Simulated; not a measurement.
Molecular dynamics of Ba4Li7Mg8Si8, charge -1

Input:

```yaml
crystal:
  lattice:
    - [-4.580702, -2.64467, 8.721271]
    - [4.580702, -2.64467, 8.721271]
    - [0.0, 5.289339, 8.721271]
  atoms:
    - { symbol: Ba, position: [0.01534998, 0.00795803, -0.00671196] }
    - { symbol: Li, position: [0.42617206, 0.45053091, 0.41242467] }
    - { symbol: Mg, position: [0.84811901, 0.87303234, 0.88805531] }
    - { symbol: Mg, position: [0.05886788, 0.21410359, 0.16773199] }
    - { symbol: Si, position: [0.73723751, 0.76948482, 0.74709779] }
    - { symbol: Si, position: [0.25117236, 0.31781059, 0.20383041] }
    - { symbol: Ba, position: [0.49824582, 0.53982291, -0.04558613] }
    - { symbol: Li, position: [0.14438712, 0.06075775, 0.55179886] }
    - { symbol: Li, position: [0.90154008, 0.92535148, 0.39804611] }
    - { symbol: Mg, position: [0.37407358, 0.40620944, 0.80432571] }
    - { symbol: Mg, position: [0.64740864, 0.63274108, 0.15272141] }
    - { symbol: Si, position: [0.22557752, 0.27325978, 0.75716292] }
    - { symbol: Si, position: [0.7127076, 0.74436671, 0.30023197] }
    - { symbol: Ba, position: [0.48725854, 0.01409001, 0.50581423] }
    - { symbol: Li, position: [0.09052684, 0.60243788, 0.04305595] }
    - { symbol: Li, position: [0.86993548, 0.42328115, 0.90012739] }
    - { symbol: Mg, position: [0.39963357, 0.82932725, 0.38097125] }
    - { symbol: Mg, position: [0.61318684, 0.12369045, 0.65641422] }
    - { symbol: Si, position: [0.23043872, 0.82965413, 0.24886083] }
    - { symbol: Si, position: [0.75343543, 0.24621803, 0.78174512] }
    - { symbol: Ba, position: [-0.00785791, 0.54276716, 0.4571871] }
    - { symbol: Li, position: [0.59650835, 0.08675612, 0.0957901] }
    - { symbol: Li, position: [0.38016684, 0.9668963, 0.90989467] }
    - { symbol: Mg, position: [0.78383721, 0.370887, 0.45205906] }
    - { symbol: Mg, position: [0.07911413, 0.67876163, 0.62213963] }
    - { symbol: Si, position: [0.70325719, 0.3127564, 0.23852658] }
    - { symbol: Si, position: [0.20415992, 0.75743902, 0.74055705] }
total_charge: -1
basis:
  ecutwfc: 420.0
kpoints:
  mp_grid: { grid: [1, 1, 1] }
hamiltonian:
  xc: pbe
  dispersion: d3bj
scf:
  occupations: { method: fermi_dirac, width: 0.05 }
  lower_state_search: "off"
md:
  timestep: 1
  n_steps: 250
  ensemble: nvt_langevin
  temperature: 1920.0
  initial_velocities: maxwell_boltzmann
  seed: 723172
  friction: 0.005
```

Run as:

```bash
$ dft run input.yaml --threads 1 --pin off --max-ram 3072MiB --backend cpu --events-out ev --progress --plain --runs-dir out
```

It goes on from the last frame of an earlier run, with new velocities.

Output, in part (step lines):

```
md step     0: t =     0.00 fs  T =  1848.9 K  F+E_penalty+E_count = -45707.88514439 eV  E_kin = 6.452659 eV  (10 SCF iters)
md step     1: t =     1.00 fs  T =  1841.0 K  F+E_penalty+E_count = -45707.91087805 eV  E_kin = 6.424969 eV  (8 SCF iters)
md step     2: t =     2.00 fs  T =  1869.3 K  F+E_penalty+E_count = -45707.92477111 eV  E_kin = 6.523933 eV  (8 SCF iters)
md step     3: t =     3.00 fs  T =  1874.7 K  F+E_penalty+E_count = -45707.92229034 eV  E_kin = 6.542699 eV  (8 SCF iters)
md step     4: t =     4.00 fs  T =  1909.5 K  F+E_penalty+E_count = -45707.90382828 eV  E_kin = 6.664197 eV  (8 SCF iters)
md step     5: t =     5.00 fs  T =  1922.8 K  F+E_penalty+E_count = -45707.86613958 eV  E_kin = 6.710585 eV  (5 SCF iters)
md step     6: t =     6.00 fs  T =  1872.1 K  F+E_penalty+E_count = -45707.80947776 eV  E_kin = 6.533499 eV  (5 SCF iters)
md step     7: t =     7.00 fs  T =  1864.8 K  F+E_penalty+E_count = -45707.74660230 eV  E_kin = 6.508103 eV  (5 SCF iters)
[... lines left out ...]
md step   250: t =   250.00 fs  T =  2096.7 K  F+E_penalty+E_count = -45705.17327356 eV  E_kin = 7.317528 eV  (7 SCF iters)
```

The steps, from the saved trajectory:

| time (fs) | T (K) | potential energy less start (eV) |
| --- | --- | --- |
| 0.0 | 1849 | 0.000 |
| 8.0 | 1841 | 0.210 |
| 16.0 | 1445 | 1.075 |
| 24.0 | 1350 | 1.542 |
| 32.0 | 1377 | 1.208 |
| 40.0 | 1583 | 0.747 |
| 48.0 | 1618 | 0.788 |
| 56.0 | 1557 | 0.665 |
| 64.0 | 1484 | 0.813 |
| 72.0 | 1306 | 1.343 |
| 80.0 | 1281 | 1.350 |
| 88.0 | 1404 | 1.121 |
| 96.0 | 1517 | 1.490 |
| 104.0 | 1304 | 2.167 |
| 112.0 | 1344 | 2.339 |
| 120.0 | 1367 | 2.043 |
| 128.0 | 1663 | 1.632 |
| 136.0 | 1769 | 1.639 |
| 144.0 | 1693 | 2.255 |
| 152.0 | 1401 | 2.856 |
| 160.0 | 1406 | 3.046 |
| 168.0 | 1757 | 2.465 |
| 176.0 | 1926 | 1.962 |
| 184.0 | 1961 | 1.863 |
| 192.0 | 2161 | 1.705 |
| 200.0 | 2343 | 2.087 |
| 208.0 | 2125 | 3.179 |
| 216.0 | 1724 | 3.771 |
| 224.0 | 1651 | 3.983 |
| 232.0 | 1661 | 3.507 |
| 240.0 | 1903 | 2.738 |
| 248.0 | 2095 | 2.591 |

The run went to its last step. A run of 0.25 ps of so small a system gives no equilibrium averages. Limits of this set-up: coarse k mesh, charged cell in a uniform background, uncorrected.

Mean squared displacements from the first frame to the last, about the centre of mass: Ba 0.38 Å², Li 1.92 Å², Mg 1.42 Å², Si 0.58 Å².

Last frame:

```xyz
27
Lattice="-4.5807 -2.6447 8.7213 4.5807 -2.6447 8.7213 0.0000 5.2893 8.7213" Properties=species:S:1:pos:R:3
Ba -0.469 -0.357 0.078
Li -0.434 -0.556 9.529
Mg 0.598 -0.874 22.563
Mg 0.375 -0.487 3.415
Si -0.185 0.210 20.434
Si -0.014 -0.310 7.203
Ba 0.597 -3.543 8.812
Li -0.487 1.898 7.638
Li 0.233 -3.150 19.921
Mg 0.009 2.512 14.574
Mg -0.978 -2.548 12.671
Si -0.031 1.836 9.680
Si 0.585 -2.916 14.951
Ba -2.921 1.490 8.968
Li 2.422 -1.548 5.559
Li -2.186 0.593 18.225
Mg 3.123 -1.802 14.049
Mg -1.347 1.189 12.009
Si 2.703 -1.812 11.219
Si -2.283 0.943 15.928
Ba 2.823 0.348 8.364
Li -2.543 -1.677 8.197
Li 1.948 1.215 21.785
Mg 0.273 -0.181 14.550
Mg 2.477 0.915 12.412
Si -2.177 -1.785 10.472
Si 2.277 1.047 15.082
```

The run took 23 min on 1 thread of Intel(R) Xeon(R) Platinum 8259CL CPU @ 2.50GHz (Skylake/Cascade Lake), with other jobs on the host, peak memory 0.86 GiB.
